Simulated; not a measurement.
**HSBr (triplet): one geometry, many settings at distance Br1–H2 along a hydrogen transfer = 1.472 Å**

What do other methods and options give for HSBr (triplet) at this geometry, and how long do they take?

Computed with an electronic-structure code, Gaussian basis. Level: the settings change from run to run.

10 further runs of the same task are left out: 2 for a mislabelled method, 8 that didn't finish.

### Step 1. What is computed

The geometry derives from fragments relaxed apart (PBE0/def2-TZVP) and kept rigid, so it is no stationary point. A hydrogen atom is moved between rigid fragments. No spin-orbit coupling is included. The filled d shell of Br may be among the frozen orbitals whatever the setting's name suggests; the logs give the count.

3 atoms, charge 0, spin multiplicity 3.

Atoms are counted from 1 here; the program's logs count them from 0.

Bond lengths: Br1–H2 1.472 Å.

### Step 2. HF/STO-3G

The input, in.yaml:

```yaml
crystal:
  periodic: [false, false, false]
  atoms:
    - {symbol: Br, position_ang: [0.000000, 0.000000, -1.543333]}
    - {symbol: H, position_ang: [0.000000, 0.000000, -0.071333]}
    - {symbol: S, position_ang: [0.000000, 0.000000, 1.614667]}
basis:
  gaussian: {orbitals: STO-3G}
magnetization: {spin_polarized: false, initial_magnetization: 2}
hamiltonian: {xc: hf}
output: {orbitals: {seedname: orbitals}}
```

On the command line:

```
$ dft run in.yaml --threads 1 --pin off --events-out ev --progress --plain --max-ram 2393MiB
```

What it wrote:

```text
Functional definition: HF
  name "HF"
  cite "Fock, Z. Phys. 61, 126 (1930) doi:10.1007/BF01340294"
  parent pbe
  exchange = exact_x
  correlation = 0
283 factors; integrals over basis functions are off by at most 1.9e-5 eV
mean field evaluation 1: about -79955.7412 eV, gradient 1.1e1 eV
mean field evaluation 2: about -79955.7593 eV, gradient 1.1e1 eV
mean field evaluation 4: about -79956.5122 eV, gradient 3.5e-1 eV
mean field evaluation 8: about -79956.5156 eV, gradient 6.2e-6 eV
mean field evaluation 16: about -79956.1688 eV, gradient 4.0e0 eV
mean field evaluation 32: about -79956.2970 eV, gradient 1.4e-1 eV
mean field -79956.51563654 eV, -2938.3477531701 hartree, gradient 2.9e-6 eV, S^2 2.000000; 3 other end points of the search recorded, 0 dependent functions left out
reference -79956.51563654 eV, -2938.3477531701 hartree; 27, 25 occupied and 1, 3 virtual orbitals, 283 factors
Total energy: -79956.51563654 eV, -2938.3477531701 hartree
```

Run time: 0.27 s. Hardware: 1 thread of Arm Neoverse V1, shared host.

### Step 3. CCSD on UHF/cc-pVDZ

The input, in.yaml:

```yaml
crystal:
  periodic: [false, false, false]
  atoms:
    - {symbol: Br, position_ang: [0.000000, 0.000000, -1.543333]}
    - {symbol: H, position_ang: [0.000000, 0.000000, -0.071333]}
    - {symbol: S, position_ang: [0.000000, 0.000000, 1.614667]}
basis:
  gaussian: {orbitals: cc-pVDZ}
magnetization: {spin_polarized: true, initial_magnetization: 2}
correlation: {method: ccsd, electrons: valence}
scf: {omitted_lower_state_checks: [cluster_reference]}
```

The command is unchanged.

What it wrote (excerpt; [...] marks lines left out):

```text
Functional definition: HF
  name "HF"
  cite "Fock, Z. Phys. 61, 126 (1930) doi:10.1007/BF01340294"
  parent pbe
[...]
557 factors; integrals over basis functions are off by at most 1.4e-3 eV
[...]
mean field -80829.68653004 eV, -2970.4361916497 hartree, gradient 2.6e-6 eV, S^2 2.026323; 8 other end points of the search recorded, 0 dependent functions left out
14 core orbitals not correlated: weight in the atoms' cores, before any rotation towards them, 1.000 or more for the frozen orbitals, at most 0.000 for the correlated occupied ones
reference -80829.68653004 eV, -2970.4361916497 hartree; 13, 11 occupied and 23, 25 virtual orbitals, 557 factors
second order -6.39315014 eV of doubles, -0.00000000 eV of singles
cycle   1  -7.01627538 eV  change   -6.2e-1 eV  update   5.7e-2
[...]
cycle  10  -7.24196077 eV  change   -8.6e-7 eV  update   1.6e-5
Total energy: -80836.92849081 eV, -2970.7023287991 hartree
Checks for a lower state left out: cluster_reference
```

It took 3.2 s on 1 thread of Arm Neoverse V1, shared host.

From the report: ⟨S²⟩ of the determinant 2.026 (pure triplet: 2.00); correlation -7.2420 eV; T1 0.009; largest double amplitude 0.06.

### Step 4. BCCD(T) on ROHF/STO-3G

The input, in.yaml:

```yaml
crystal:
  periodic: [false, false, false]
  atoms:
    - {symbol: Br, position_ang: [0.000000, 0.000000, -1.543333]}
    - {symbol: H, position_ang: [0.000000, 0.000000, -0.071333]}
    - {symbol: S, position_ang: [0.000000, 0.000000, 1.614667]}
basis:
  gaussian: {orbitals: STO-3G}
magnetization: {spin_polarized: false, initial_magnetization: 2}
correlation: {method: bccd_t, electrons: outside_noble_gas, diis_vectors: 2}
```

The command is unchanged.

What it wrote (excerpt; [...] marks lines left out):

```text
Functional definition: HF
  name "HF"
  cite "Fock, Z. Phys. 61, 126 (1930) doi:10.1007/BF01340294"
  parent pbe
[...]
283 factors; integrals over basis functions are off by at most 1.9e-5 eV
[...]
mean field -79956.51563654 eV, -2938.3477531701 hartree, gradient 6.7e-7 eV, S^2 2.000000; 7 other end points of the search recorded, 0 dependent functions left out
[...]
determinant -79956.51563654 eV, -2938.3477531701 hartree, with singles and doubles -79957.02111182 eV, -2938.3663290439 hartree
determinant -79956.29741792 eV, -2938.3397337838 hartree, with singles and doubles -79956.97154905 eV, -2938.3645076458 hartree
determinant -79956.51563654 eV, -2938.3477531701 hartree, with singles and doubles -79957.02102995 eV, -2938.3663260351 hartree
determinant -79956.29741792 eV, -2938.3397337838 hartree, with singles and doubles -79956.97159876 eV, -2938.3645094726 hartree
19 core orbitals not correlated: weight in the atoms' cores, before any rotation towards them, 0.999 or more for the frozen orbitals, at most 0.000 for the correlated occupied ones
reference -79956.51563654 eV, -2938.3477531701 hartree; 8, 6 occupied and 1, 3 virtual orbitals, 283 factors
second order -0.34375875 eV of doubles, -0.02081077 eV of singles
cycle   1  -0.50577345 eV  change   -3.8e-4 eV  update   1.4e-3
[...]
cycle   5  -0.50520796 eV  change   -4.0e-6 eV  update   1.5e-5
perturbative correction -0.00055066 eV, -0.0000202366 hartree
Total energy: -79957.02139517 eV, -2938.3663394569 hartree
```

Wall time 1 s (1 thread of Arm Neoverse V1, shared host).

From the report: correlation -0.5058 eV; largest double amplitude 0.06.

### Step 5. MP2 on UHF/cc-pVDZ

The input, in.yaml:

```yaml
crystal:
  periodic: [false, false, false]
  atoms:
    - {symbol: Br, position_ang: [0.000000, 0.000000, -1.543333]}
    - {symbol: H, position_ang: [0.000000, 0.000000, -0.071333]}
    - {symbol: S, position_ang: [0.000000, 0.000000, 1.614667]}
basis:
  gaussian: {orbitals: cc-pVDZ}
magnetization: {spin_polarized: true, initial_magnetization: 2}
correlation: {method: mp2, electrons: valence}
```

Launched as before.

What it wrote (excerpt; [...] marks lines left out):

```text
Functional definition: HF
  name "HF"
  cite "Fock, Z. Phys. 61, 126 (1930) doi:10.1007/BF01340294"
  parent pbe
[...]
557 factors; integrals over basis functions are off by at most 1.4e-3 eV
[...]
mean field -80829.68653004 eV, -2970.4361916497 hartree, gradient 2.6e-6 eV, S^2 2.026323; 8 other end points of the search recorded, 0 dependent functions left out
14 core orbitals not correlated: weight in the atoms' cores, before any rotation towards them, 1.000 or more for the frozen orbitals, at most 0.000 for the correlated occupied ones
reference -80829.68653004 eV, -2970.4361916497 hartree; 13, 11 occupied and 23, 25 virtual orbitals, 557 factors
second order -6.39315014 eV of doubles, -0.00000000 eV of singles
Total energy: -80836.07968018 eV, -2970.6711355839 hartree
```

Run time: 2.6 s. Hardware: 1 thread of Arm Neoverse V1, shared host.

From the report: ⟨S²⟩ of the determinant 2.026 (pure triplet: 2.00).

### Step 6. MRCISD+Q(10,6)/STO-3G

The input, in.yaml:

```yaml
crystal:
  periodic: [false, false, false]
  atoms:
    - {symbol: Br, position_ang: [0.000000, 0.000000, -1.543333]}
    - {symbol: H, position_ang: [0.000000, 0.000000, -0.071333]}
    - {symbol: S, position_ang: [0.000000, 0.000000, 1.614667]}
basis:
  gaussian: {orbitals: STO-3G}
magnetization: {spin_polarized: false, initial_magnetization: 2}
correlation: {method: fic_mrcisd_q, electrons: outside_noble_gas, active_space: {window: {electrons: 10, orbitals: 6}}}
```

The command is unchanged.

What it wrote (excerpt; [...] marks lines left out):

```text
Functional definition: HF
  name "HF"
  cite "Fock, Z. Phys. 61, 126 (1930) doi:10.1007/BF01340294"
  parent pbe
[...]
283 factors; integrals over basis functions are off by at most 1.9e-5 eV
[...]
mean field -79956.51563654 eV, -2938.3477531701 hartree, gradient 6.7e-7 eV, S^2 2.000000; 7 other end points of the search recorded, 0 dependent functions left out
reference -79956.51563654 eV, -2938.3477531701 hartree; 27, 25 occupied and 1, 3 virtual orbitals, 283 factors
state -79956.51563965 eV, -2938.3477532841 hartree
contracted CI cycle   1: correlation 0.00000000 eV, 0.0000000000 hartree, residual 4.45e0 eV
contracted CI cycle   2: correlation -0.48806078 eV, -0.0179359029 hartree, residual 7.86e-1 eV
contracted CI cycle   3: correlation -0.50406494 eV, -0.0185240449 hartree, residual 1.72e-1 eV
contracted CI cycle   4: correlation -0.50489437 eV, -0.0185545257 hartree, residual 2.57e-2 eV
contracted CI cycle   5: correlation -0.50491512 eV, -0.0185552882 hartree, residual 6.30e-3 eV
contracted CI cycle   6: correlation -0.50491596 eV, -0.0185553193 hartree, residual 1.29e-3 eV
state -79956.51563965 eV, -2938.3477532841 hartree; corrected -79957.02792659 eV, -2938.3665794821 hartree
WARN: 4 active orbitals are nearly empty or full. The corrections depend on them more than the energy does, and are more stable in an active space without them
Total energy: -79957.02792659 eV, -2938.3665794821 hartree
```

Wall time 0.96 s (1 thread of Arm Neoverse V1, shared host).

From the report: 8 determinants; active occupations 2.00, 2.00, 2.00, 2.00, 1.00, 1.00. The report marks this result as in doubt.

### Step 7. CCSD on UHF/cc-pVDZ

The input, in.yaml:

```yaml
crystal:
  periodic: [false, false, false]
  atoms:
    - {symbol: Br, position_ang: [0.000000, 0.000000, -1.543333]}
    - {symbol: H, position_ang: [0.000000, 0.000000, -0.071333]}
    - {symbol: S, position_ang: [0.000000, 0.000000, 1.614667]}
basis:
  gaussian: {orbitals: cc-pVDZ, point_charges: [{charge: 1.00, position_ang: [2.552, 0.897, 0.746]}]}
magnetization: {spin_polarized: true, initial_magnetization: 2}
correlation: {method: ccsd, electrons: all, diis_vectors: 2}
```

Same command.

What it wrote (excerpt; [...] marks lines left out):

```text
Functional definition: HF
  name "HF"
  cite "Fock, Z. Phys. 61, 126 (1930) doi:10.1007/BF01340294"
  parent pbe
[...]
557 factors; integrals over basis functions are off by at most 1.4e-3 eV
[...]
mean field -80830.07291334 eV, -2970.4503909738 hartree, gradient 1.7e-6 eV, S^2 2.029692; 13 other end points of the search recorded, 0 dependent functions left out
determinant -80830.07291334 eV, -2970.4503909738 hartree, with singles and doubles -80837.66063995 eV, -2970.7292347838 hartree
determinant -80829.55125395 eV, -2970.4312203448 hartree, with singles and doubles -80837.16496993 eV, -2970.7110192465 hartree
determinant -80829.33659628 eV, -2970.4233318210 hartree, with singles and doubles -80836.91044941 eV, -2970.7016657900 hartree
determinant -80828.09398485 eV, -2970.3776666932 hartree, with singles and doubles -80835.58442712 eV, -2970.6529353696 hartree
determinant -80827.38899940 eV, -2970.3517589560 hartree, with singles and doubles -80834.91268280 eV, -2970.6282492211 hartree
determinant -80830.07291334 eV, -2970.4503909738 hartree, with singles and doubles -80837.66060234 eV, -2970.7292334016 hartree
determinant -80829.55125395 eV, -2970.4312203448 hartree, with singles and doubles -80837.16495376 eV, -2970.7110186524 hartree
reference -80830.07291334 eV, -2970.4503909738 hartree; 27, 25 occupied and 23, 25 virtual orbitals, 557 factors
second order -6.77702927 eV of doubles, -0.00000000 eV of singles
cycle   1  -7.58768841 eV  change    6.0e-7 eV  update   4.3e-6
Total energy: -80837.66060174 eV, -2970.7292333796 hartree
```

Run time: 51 s. Hardware: 1 thread of Arm Neoverse V1, shared host.

From the report: ⟨S²⟩ of the determinant 2.030 (pure triplet: 2.00); correlation -7.5877 eV; T1 0.006; largest double amplitude 0.07.

### Step 8. CCSDT on UHF/cc-pVDZ

The input, in.yaml:

```yaml
crystal:
  periodic: [false, false, false]
  atoms:
    - {symbol: Br, position_ang: [0.000000, 0.000000, -1.543333]}
    - {symbol: H, position_ang: [0.000000, 0.000000, -0.071333]}
    - {symbol: S, position_ang: [0.000000, 0.000000, 1.614667]}
basis:
  gaussian: {orbitals: cc-pVDZ}
magnetization: {spin_polarized: true, initial_magnetization: 2}
correlation: {method: ccsdt, electrons: outside_noble_gas}
output: {forces: true}
```

The command is unchanged.

What it wrote (excerpt; [...] marks lines left out):

```text
Functional definition: HF
  name "HF"
  cite "Fock, Z. Phys. 61, 126 (1930) doi:10.1007/BF01340294"
  parent pbe
[...]
930 factors; integrals over basis functions are off by at most 1.9e-7 eV
[...]
mean field -80829.68656206 eV, -2970.4361928264 hartree, gradient 2.7e-6 eV, S^2 2.026323; 10 other end points of the search recorded, 0 dependent functions left out
determinant -80829.68656206 eV, -2970.4361928264 hartree, with singles and doubles -80836.60208601 eV, -2970.6903336440 hartree
determinant -80829.66046386 eV, -2970.4352337352 hartree, with singles and doubles -80836.50791639 eV, -2970.6868729743 hartree
determinant -80827.24644531 eV, -2970.3465201897 hartree, with singles and doubles -80834.09040858 eV, -2970.5980312009 hartree
determinant -80826.94357565 eV, -2970.3353899351 hartree, with singles and doubles -80834.44971517 eV, -2970.6112354744 hartree
[...]
determinant -80829.66046386 eV, -2970.4352337352 hartree, with singles and doubles -80836.50846353 eV, -2970.6868930813 hartree
19 core orbitals not correlated: weight in the atoms' cores, before any rotation towards them, 1.000 or more for the frozen orbitals, at most 0.000 for the correlated occupied ones
reference -80829.68656206 eV, -2970.4361928264 hartree; 8, 6 occupied and 23, 25 virtual orbitals, 930 factors
second order -6.02230178 eV of doubles, -0.00000000 eV of singles
cycle   1  -6.69207874 eV  change   -6.7e-1 eV  update   6.4e-2
[...]
cycle  19  -7.05939379 eV  change   -6.4e-8 eV  update   8.8e-8
[...]
Total energy: -80836.74595586 eV, -2970.6956207634 hartree
Atom 0 at     0.000000     0.000000    -1.543333 Å, force     0.000000    -0.000000    -0.837242 eV/Å
Atom 1 at     0.000000     0.000000    -0.071333 Å, force     0.000000     0.000000    -0.335680 eV/Å
Atom 2 at     0.000000     0.000000     1.614667 Å, force     0.000000    -0.000000     1.172921 eV/Å
Dipole moment:     0.000000     0.000000     0.225647 e Å
```

Run time: 1.8 min. Hardware: 1 thread of Arm Neoverse V1, shared host; peak memory 1.1 GiB.

From the report: ⟨S²⟩ of the determinant 2.026 (pure triplet: 2.00); correlation -7.0594 eV; T1 0.012; largest double amplitude 0.07.

### Step 9. The runs in one table

Where basis and cores are those of an earlier UCCSDT(Q)/cc-pVDZ run (-80836.7575 eV), and the state is the same kind, the miss against it is given. † marks a result that the program doubts.

```
                                      level         correlated  functions  energy (eV)  from UCCSDT(Q) (meV)     time
                                  HF/STO-3G                            28  -79956.5156                         0.27 s
                        CCSD on UHF/cc-pVDZ            valence         50  -80836.9285                          3.2 s
                     BCCD(T) on ROHF/STO-3G  outside noble gas         28  -79957.0214                            1 s
                         MP2 on UHF/cc-pVDZ            valence         50  -80836.0797                          2.6 s
                    MRCISD+Q(10,6)/STO-3G †  outside noble gas         28  -79957.0279                         0.96 s
CCSD on UHF/cc-pVDZ (beside a point charge)                all         50  -80837.6606                           51 s
                       CCSDT on UHF/cc-pVDZ  outside noble gas         50  -80836.7460                  11.5  1.8 min
```

### Step 10. What came out

| quantity | value |
| --- | --- |
| runs | 7 |
| quickest | HF/STO-3G, 0.27 s |
| slowest | CCSDT on UHF/cc-pVDZ, 1.8 min |

In words: Total energies in different bases, with other cores or another treatment of relativity can't be set against each other. CCSDT on UHF/cc-pVDZ took 396 times as long as HF/STO-3G; the jobs differ in more than the method.
